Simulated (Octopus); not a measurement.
# BiO2 (Fm-3m) in Octopus: reference runs

Reference runs on BiO2: the cell as given.

Everything below comes from runs of Octopus 16.4. Logs are shortened: lines on timing, memory, paths and dates and some standing lists are left out, and cuts for length are marked.

### Step 1. Starting point

The structure is cubic, space group Fm-3m (No. 225). Conventional cell: a = 5.511 Å, b = 5.511 Å, c = 5.511 Å, α = 90.00°, β = 90.00°, γ = 90.00°. Bi (site symmetry m-3m) has 8 O at 2.39 Å as nearest neighbours. Around O (site symmetry -43m) lie 4 Bi at 2.39 Å.

The cell comes from a database or a generator and needn't be the stable form of this composition.

### Step 2. Single point, PBEsol

inp reads:

```
CalculationMode = gs
UnitsOutput = eV_Angstrom
PeriodicDimensions = 3
ExperimentalFeatures = yes
PseudopotentialSet = pseudodojo_pbesol
%LatticeParameters
 1*angstrom | 1*angstrom | 1*angstrom
%
%LatticeVectors
 0 | 2.755697 | 2.755697
 2.755697 | 0 | 2.755697
 2.755697 | 2.755697 | 0
%
%ReducedCoordinates
 "Bi" | 0 | 0 | 0
 "O" | 0.25 | 0.25 | 0.25
 "O" | 0.75 | 0.75 | 0.75
%
%Spacing
 0.12990480*angstrom | 0.12990480*angstrom | 0.12990480*angstrom
%
DerivativesOrder = 8
%KPointsGrid
 8 | 8 | 8
%
KPointsUseSymmetries = yes
XCFunctional = gga_x_pbe_sol + gga_c_pbe_sol
SmearingFunction = fermi_dirac
Smearing = 0.05*eV
ExtraStates = 7
Eigensolver = chebyshev_filter
ConvRelDens = 3e-7
MaximumIter = 120
```

Potentials or basis: pseudodojo_pbesol (PseudoDojo 0.4, PBEsol).

The run is started by

```
OMP_NUM_THREADS=1 octopus > out.log
```

out.log:

```text
Running octopus

[... 13 lines left out ...]

Input: [AllElectronType = no]
Input: [PseudopotentialSet = pseudodojo_pbesol]
Reading Coordinates from ReducedCoordinates block

****************************** Species *******************************
  Species 'Bi'
    type             : pseudopotential
    file             : 'Bi.upf'
    file format      : UPF2
    valence charge   : 15.0
    atomic number    :  83
    form on file     : kleinman-bylander
    lmax             : 2
    llocal           : -1
    projectors per l : 2
    total projectors : 6
    application form : kleinman-bylander
    orbitals         :  9
    bound orbitals   :  9

  Species 'O'
    type             : pseudopotential
    file             : 'O.upf'
    file format      : UPF2
    valence charge   : 6.0
    atomic number    :   8
    form on file     : kleinman-bylander
    lmax             : 2
    llocal           : -1
    projectors per l : 2
    total projectors : 6
    application form : kleinman-bylander
    orbitals         :  4
    bound orbitals   :  4

**********************************************************************

***************************** Symmetries *****************************
Space group No.  225
International: Fm-3m
Schoenflies: Oh^5
Info: The system has    48 symmorphic symmetries that can be used.
  Index                Rotation matrix                      Fractional translations
    1 :     1   0   0     0   1   0     0   0   1      0.000000    0.000000    0.000000
    2 :    -1   0   0     0  -1   0     0   0  -1      0.000000    0.000000    0.000000
    3 :     1   0  -1     1   0   0     1  -1   0      0.000000    0.000000    0.000000
    4 :    -1   0   1    -1   0   0    -1   1   0      0.000000    0.000000    0.000000
    5 :     0   1  -1     1   0  -1     0   0  -1      0.000000    0.000000    0.000000
    6 :     0  -1   1    -1   0   1     0   0   1      0.000000    0.000000    0.000000
[... 40 lines left out ...]
   47 :     0   1  -1    -1   1   0     0   1   0      0.000000    0.000000    0.000000
   48 :     0  -1   1     1  -1   0     0  -1   0      0.000000    0.000000    0.000000
Info: The system also has     0 nonsymmorphic symmetries (not used for electrons).
**********************************************************************

Input: [CurvMethod = curv_affine]
Input: [DerivativesStencil = stencil_stargeneral]

****************************** Lattice *******************************
  Lattice Vectors [A]
    0.000000    2.755697    2.755697
    2.755697    0.000000    2.755697
    2.755697    2.755697    0.000000
  Cell volume =            41.8528 [A^3]
  Reciprocal-Lattice Vectors [A^-1]
   -1.140036    1.140036    1.140036
    1.140036   -1.140036    1.140036
    1.140036    1.140036   -1.140036
  Cell angles [degree]
    alpha =   60.000
    beta  =   60.000
    gamma =   60.000
**********************************************************************

Checking if the generated full k-point grid is symmetric

    29 k-points generated from parameters :
 ---------------------------------------------------
    n =    8    8    8

    s1  =  0.00  0.00  0.00

   index |      weight  |             coordinates              |
       1 |     0.001953 |    0.000000    0.000000    0.000000  |
       2 |     0.015625 |    0.125000    0.000000    0.000000  |
       3 |     0.011719 |    0.125000    0.125000    0.000000  |
[... 70 lines left out ...]
**********************************************************************

Info: FFT grid dimensions       = 30 x 30 x 30
      Total grid size           = 27000 (      0.2 MiB )
Input: [FilterPotentials = filter_TS]
Info: Pseudopotential for Bi
  Radii for localized parts:
    local part     =  1.2 A
    non-local part =  1.4 A
    orbitals       =  5.7 A

Info: Pseudopotential for O
  Radii for localized parts:
    local part     =  1.2 A
    non-local part =  1.1 A
    orbitals       =  3.8 A

Input: [RelativisticCorrection = non_relativistic]
[... 11 lines left out ...]
      Block       2 contains       4 states:       5 -       8
      Block       3 contains       4 states:       9 -      12
      Block       4 contains       4 states:      13 -      16
      Block       5 contains       4 states:      17 -      20
      Block       6 contains       1 states:      21 -      21
Info: Ground-state allocation done.
Info: Could not find 'restart/gs' directory for restart.
[... 18 lines left out ...]
** Warning:
**   Cannot do LCAO for all states because there are not enough atomic orbitals.
**   Required: 21. Available: 17. 4 orbitals will be randomized.

Info: Unnormalized total charge =     27.003953
Info: Renormalized total charge =     27.000000

** Warning:
**   Symmetrization discrepancy ratio (scalar) =  2.02255E-06

Info: Setting up Hamiltonian.
Info: Performing initial LCAO calculation with     17 orbitals.
Info: Getting Hamiltonian matrix elements.

Eigenvalues [eV]
 #st  Spin   Eigenvalue      Occupation
#k =       1, k = (  0.000000,  0.000000,  0.000000)
   1   --   -16.958652       2.000000
   2   --   -16.844174       2.000000
   3   --   -16.844174       2.000000
   4   --   -16.844118       2.000000
   5   --   -16.672681       2.000000
   6   --   -16.672681       2.000000
[... 9 lines left out ...]
  16   --     8.979236       0.000000
  17   --     8.979965       0.000000
#k =       2, k = (  0.125000,  0.000000,  0.000000)
   1   --   -16.804796       2.000000
   2   --   -16.478460       2.000000
   3   --   -16.478369       2.000000
   4   --   -16.091871       2.000000
   5   --   -15.988037       2.000000
   6   --   -15.987998       2.000000
[... 9 lines left out ...]
  16   --     9.320546       0.000000
  17   --     9.664376       0.000000
[... 27 further k-points ...]
Fermi energy =     7.903251 eV
Generating random wavefunctions for states       18 and above
Orthogonalizing wavefunctions.
Info: Ground-state restart information will be written to 'restart/gs'.
Info: SCF using complex wavefunctions.
Info: Starting SCF iteration.

** Warning:
**   Symmetrization discrepancy ratio (scalar) =  7.53243E-02

*********************** SCF CYCLE ITER #    1 ************************
 etot  = -3.17780886E+03 abs_ev   =  1.15E+02 rel_ev   =  4.63E-01
 ediff =        1.17E+02 abs_dens =  3.24E+00 rel_dens =  1.20E-01
Matrix vector products: 725
Converged eigenvectors: 0

#  State  KPoint  Eigenvalue [eV]  Occupation    Error
      1      29      -17.569946    2.000000   ( 7.8E-04)
      1      26      -17.515605    2.000000   ( 1.5E-03)
      1      22      -17.510518    2.000000   ( 2.5E-03)
      1      28      -17.499128    2.000000   ( 4.1E-03)
      1      24      -17.483131    2.000000   ( 7.2E-04)
      1      16      -17.462662    2.000000   ( 1.9E-03)
      1      25      -17.440549    2.000000   ( 2.4E-03)
      1      12      -17.433687    2.000000   ( 1.7E-03)
[... 23 lines left out ...]
     21      29       22.506845    0.000000   ( 1.6E-01)
     21      16       22.517633    0.000000   ( 1.5E-01)
     21      27       22.560509    0.000000   ( 1.5E-01)
     21       7       22.834614    0.000000   ( 1.5E-01)
     21      18       22.970803    0.000000   ( 1.5E-01)
     21      21       23.216226    0.000000   ( 1.7E-01)
     21      26       24.127061    0.000000   ( 1.4E-01)
     21      23       25.594041    0.000000   ( 1.7E-01)

Density of states:

-%--------------------------------------------------------------------
-%--------------------------------------------------------------------
-%--------------------------------------------------------------------
-%--------------------------------------------------------------------
-%--------------------------------------------------------------------
-%--------------------------------------------------------------------
-%--------------------------------------------------------------------
-%--------------------------%-----------------------------------------
%%---%------------------%%%%%%--%-----------%-------------------------
%%%%%%------------%%---%%%%%%%--%-------%%%%%%%-%--------%%%-%%%%-----
                                ^

Fermi energy =     2.351747 eV

**********************************************************************

*********************** SCF CYCLE ITER #    2 ************************
 etot  = -3.12923135E+03 abs_ev   =  1.60E+01 rel_ev   =  6.86E-02
 ediff =        1.79E+00 abs_dens =  1.72E+00 rel_dens =  6.36E-02
Matrix vector products: 725
Converged eigenvectors: 0
[... 139 lines left out ...]
*********************** SCF CYCLE ITER #   14 ************************
 etot  = -3.12482091E+03 abs_ev   =  3.55E-05 rel_ev   =  1.54E-07
 ediff =        2.23E-06 abs_dens =  1.63E-06 rel_dens =  6.03E-08
Matrix vector products: 725
Converged eigenvectors: 0

#  State  KPoint  Eigenvalue [eV]  Occupation    Error
      1      29      -18.409185    2.000000   ( 5.6E-08)
      1      26      -18.380782    2.000000   ( 5.8E-08)
      1      24      -18.375569    2.000000   ( 5.7E-08)
      1      28      -18.367478    2.000000   ( 6.2E-08)
      1      21      -18.341814    2.000000   ( 5.8E-08)
      1      22      -18.335003    2.000000   ( 6.6E-08)
      1      25      -18.334070    2.000000   ( 6.0E-08)
      1      14      -18.326555    2.000000   ( 5.8E-08)
[... 23 lines left out ...]
     21      18       20.927887    0.000000   ( 2.5E-02)
     21      11       20.987922    0.000000   ( 3.6E-02)
     21       9       21.010843    0.000000   ( 4.6E-02)
     21       4       21.088184    0.000000   ( 4.7E-02)
     21       7       21.337229    0.000000   ( 5.1E-02)
     21       2       21.587827    0.000000   ( 4.6E-02)
     21       3       21.841961    0.000000   ( 3.9E-02)
     21       1       22.023005    0.000000   ( 4.0E-02)

Density of states:

%---------------------------------------------------------------------
%---------------------------------------------------------------------
%---------------------------------------------------------------------
%---------------------------------------------------------------------
%---------------------------------------------------------------------
%---------------------------------------------------------------------
%%--------------------------------------------------------------------
%%----------------------------------%---------------------------------
%%-------%%--------------------%%--%%-%----------%-----------%---%%---
%%------%%%%--------%%%------%%%%%%%%%%%-----%%%%%%%%%--%---%%%%%%%%--
                                      ^

Fermi energy =     3.957210 eV

**********************************************************************

Info: SCF converged in   14 iterations

** Warning:
**   Some of the states are not fully converged!

Info: Number of matrix-vector products:      10150
Info: Finished writing information to 'restart/gs'.

Octopus emitted 18 warnings.
```

Wall time 3.6 min (1 thread of Intel Xeon 6975P-C (Granite Rapids), shared host); peak memory 0.93 GiB.

What came out:

* Free energy: -3124.8417 eV
* Band gap on the k mesh: none (metal or under the smearing width)

Caveat: the files of the heavy main-group elements may lack f projectors, which makes oxides come out too large; spin-orbit coupling is left out, which moves the levels of the heavy elements; an odd number of electrons without spin polarisation forces a metal; a magnetic or distorted state may lie lower.
